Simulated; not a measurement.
# NH₃Br (doublet): one geometry, many settings at distance N1–H4 along a hydrogen transfer = 1.509 Å, part 2 of 2

Gaussian basis; the settings change from run to run. The steps go on from the part before.

## (7) BCCD on ROHF/6-31G*

in.yaml

```yaml
crystal:
  periodic: [false, false, false]
  atoms:
    - {symbol: N, position_ang: [-2.678621, -0.005881, -0.009153]}
    - {symbol: H, position_ang: [-2.975901, 0.961952, -0.009152]}
    - {symbol: H, position_ang: [-2.975900, -0.408181, 0.871107]}
    - {symbol: H, position_ang: [-1.169621, -0.005881, -0.009153]}
    - {symbol: Br, position_ang: [0.559379, -0.005880, -0.009153]}
basis:
  gaussian: {orbitals: "6-31G*", point_charges: [{charge: -0.50, position_ang: [5.556, 0.503, 0.728]}]}
magnetization: {spin_polarized: false, initial_magnetization: 1}
correlation: {method: bccd, electrons: outside_noble_gas}
```

Command:

```sh
$ dft run in.yaml --threads 1 --pin off --events-out ev --progress --plain --max-ram 2393MiB
```

Standard output, cut to the lines that bear on the results:

```text
Functional definition: HF
  name "HF"
  cite "Fock, Z. Phys. 61, 126 (1930) doi:10.1007/BF01340294"
  parent pbe
[...]
564 factors; integrals over basis functions are off by at most 8.6e-4 eV
[...]
mean field -71517.24376257 eV, -2628.2102321456 hartree, gradient 2.2e-6 eV, S^2 0.750000; 5 other end points of the search recorded, 0 dependent functions left out
[...]
determinant -71517.24376257 eV, -2628.2102321456 hartree, with singles and doubles -71525.50303840 eV, -2628.5137549340 hartree
determinant -71515.41071652 eV, -2628.1428689456 hartree, with singles and doubles -71523.92228041 eV, -2628.4556631494 hartree
determinant -71515.38967619 eV, -2628.1420957278 hartree, with singles and doubles -71523.89153750 eV, -2628.4545333681 hartree
15 core orbitals not correlated: weight in the atoms' cores, before any rotation towards them, 1.000 or more for the frozen orbitals, at most 0.000 for the correlated occupied ones
reference -71517.24376257 eV, -2628.2102321456 hartree; 8, 7 occupied and 33, 34 virtual orbitals, 564 factors
second order -7.28021688 eV of doubles, -0.08241195 eV of singles
cycle   1  -8.26655568 eV  change   -7.3e-3 eV  update   1.7e-2
[...]
cycle  14  -8.26926055 eV  change    4.0e-6 eV  update   1.3e-5
Total energy: -71525.51302312 eV, -2628.5141218655 hartree
```

Wall time 8.5 s (1 thread of Arm Neoverse V1, shared host).

From the report: correlation -8.2693 eV; largest double amplitude 0.06.

## (8) CCSD(T) on ROHF/def2-SVP

in.yaml: that of step 7 with these lines changed.

```diff
@@ -9,4 +9,6 @@
 basis:
-  gaussian: {orbitals: "6-31G*", point_charges: [{charge: -0.50, position_ang: [5.556, 0.503, 0.728]}]}
+  gaussian: {orbitals: def2-SVP, fitting: {mean_field: def2-universal-jkfit}}
 magnetization: {spin_polarized: false, initial_magnetization: 1}
-correlation: {method: bccd, electrons: outside_noble_gas}
+correlation: {method: ccsd_t, electrons: valence}
+scf: {lower_state_search: off}
+output: {forces: true}
```

Same command.

Standard output, cut to the lines that bear on the results:

```text
Functional definition: HF
  name "HF"
  cite "Fock, Z. Phys. 61, 126 (1930) doi:10.1007/BF01340294"
  parent pbe
[...]
397 factors; integrals over basis functions are off by at most 2.2e-1 eV
[...]
mean field -71516.27990450 eV, -2628.1748110148 hartree, gradient 9.7e-6 eV, S^2 0.750000; 0 other end points of the search recorded, 0 dependent functions left out
10 core orbitals not correlated: weight in the atoms' cores, before any rotation towards them, 1.000 or more for the frozen orbitals, at most 0.000 for the correlated occupied ones
reference -71516.27990450 eV, -2628.1748110148 hartree; 13, 12 occupied and 38, 39 virtual orbitals, 397 factors
second order -10.82920110 eV of doubles, -0.07777839 eV of singles
cycle   1  -11.22557530 eV  change   -3.2e-1 eV  update   6.7e-2
[...]
cycle  20  -11.57642997 eV  change    6.4e-7 eV  update   7.2e-7
perturbative correction -0.25436672 eV, -0.0093478047 hartree
[...]
Total energy: -71528.11070119 eV, -2628.6095847741 hartree
Atom 0 at    -2.678621    -0.005881    -0.009153 Å, force     1.774007    -0.403225    -0.627625 eV/Å
Atom 1 at    -2.975901     0.961952    -0.009152 Å, force    -0.388159     0.778566     0.105539 eV/Å
Atom 2 at    -2.975900    -0.408181     0.871107 Å, force    -0.388158    -0.227638     0.751987 eV/Å
Atom 3 at    -1.169621    -0.005881    -0.009153 Å, force     1.180984    -0.244373    -0.380370 eV/Å
Atom 4 at     0.559379    -0.005880    -0.009153 Å, force    -2.178674     0.096670     0.150469 eV/Å
Dipole moment:    -0.853809     0.171114     0.266341 e Å
Checks for a lower state left out: starts, cluster_reference, orbital_swaps, neighbouring_geometries, increment
```

Run time: 29 s. Hardware: 1 thread of Arm Neoverse V1, shared host; peak memory 0.27 GiB.

From the report: correlation -11.8308 eV; T1 0.028; largest double amplitude 0.08.

## (9) CCSDTQ on UHF/STO-3G

in.yaml

```yaml
crystal:
  periodic: [false, false, false]
  atoms:
    - {symbol: N, position_ang: [-2.678621, -0.005881, -0.009153]}
    - {symbol: H, position_ang: [-2.975901, 0.961952, -0.009152]}
    - {symbol: H, position_ang: [-2.975900, -0.408181, 0.871107]}
    - {symbol: H, position_ang: [-1.169621, -0.005881, -0.009153]}
    - {symbol: Br, position_ang: [0.559379, -0.005880, -0.009153]}
basis:
  gaussian: {orbitals: STO-3G}
magnetization: {spin_polarized: true, initial_magnetization: 1}
correlation: {method: ccsdtq, electrons: outside_noble_gas}
accuracy: high
```

Launched as before.

Standard output, cut to the lines that bear on the results:

```text
Functional definition: HF
  name "HF"
  cite "Fock, Z. Phys. 61, 126 (1930) doi:10.1007/BF01340294"
  parent pbe
[...]
333 factors; integrals over basis functions are off by at most 4.0e-8 eV
[...]
mean field -70750.56750020 eV, -2600.0353991754 hartree, gradient 1.5e-8 eV, S^2 0.799463; 7 other end points of the search recorded, 0 dependent functions left out
determinant -70750.56750020 eV, -2600.0353991754 hartree, with singles and doubles -70752.68620178 eV, -2600.1132600222 hartree
determinant -70748.41436133 eV, -2599.9562727812 hartree, with singles and doubles -70750.58819526 eV, -2600.0361597047 hartree
determinant -70748.35386544 eV, -2599.9540495983 hartree, with singles and doubles -70750.74208339 eV, -2600.0418149892 hartree
determinant -70748.34844138 eV, -2599.9538502678 hartree, with singles and doubles -70750.73742660 eV, -2600.0416438553 hartree
15 core orbitals not correlated: weight in the atoms' cores, before any rotation towards them, 1.000 or more for the frozen orbitals, at most 0.000 for the correlated occupied ones
reference -70750.56750020 eV, -2600.0353991754 hartree; 8, 7 occupied and 3, 4 virtual orbitals, 333 factors
second order -1.41866715 eV of doubles, -0.00000000 eV of singles
cycle   1  -1.80204426 eV  change   -3.8e-1 eV  update   6.0e-2
[...]
cycle  44  -2.14366448 eV  change  -2.2e-13 eV  update   1.1e-9
Total energy: -70752.71116469 eV, -2600.1141773921 hartree
```

It took 1.8 min on 1 thread of Arm Neoverse V1, shared host; peak memory 1.2 GiB.

From the report: ⟨S²⟩ of the determinant 0.799 (pure doublet: 0.75); correlation -2.1437 eV; T1 0.018; largest double amplitude 0.13.

## (10) All runs side by side

Where basis and cores are those of an earlier UCCSDT(Q)/cc-pVDZ run (-71534.3401 eV), and the state is the same kind, the miss against it is given. † marks a result that the program doubts.

| level | correlated | functions | energy (eV) | from UCCSDT(Q) (meV) | time |
| --- | --- | --- | --- | --- | --- |
| NEVPT2(3,2)/cc-pVDZ (relativity set) † | outside noble gas | 56 | -72204.8044 |  | 3.6 s |
| HF/6-31G |  | 44 | -71515.4717 |  | 1 s |
| HF/cc-pVDZ |  | 56 | -71525.4210 | 8919.1 | 1.2 s |
| MRCISD+Q(3,5)/STO-3G (mean of several states) | all | 26 | -70748.4352 |  | 2 s |
| CCSD(T)/STO-3G (on B3LYP orbitals) | all | 26 | -70752.7060 |  | 1.4 s |
| BCCD on ROHF/6-31G* (beside a point charge) | outside noble gas | 56 | -71525.5130 |  | 8.5 s |
| CCSD(T) on ROHF/def2-SVP | valence | 61 | -71528.1107 |  | 29 s |
| CCSDTQ on UHF/STO-3G | outside noble gas | 26 | -70752.7112 |  | 1.8 min |

## (11) Outcome

What follows sums up all 2 parts.

| quantity | value |
| --- | --- |
| runs | 8 |
| quickest | HF/6-31G, 1 s |
| slowest | CCSDTQ on UHF/STO-3G, 1.8 min |

In words: Total energies in different bases, with other cores or another treatment of relativity can't be set against each other. CCSDTQ on UHF/STO-3G took 107 times as long as HF/6-31G; the jobs differ in more than the method. Hartree-Fock, CASSCF and CASCI lack dynamic correlation by design.
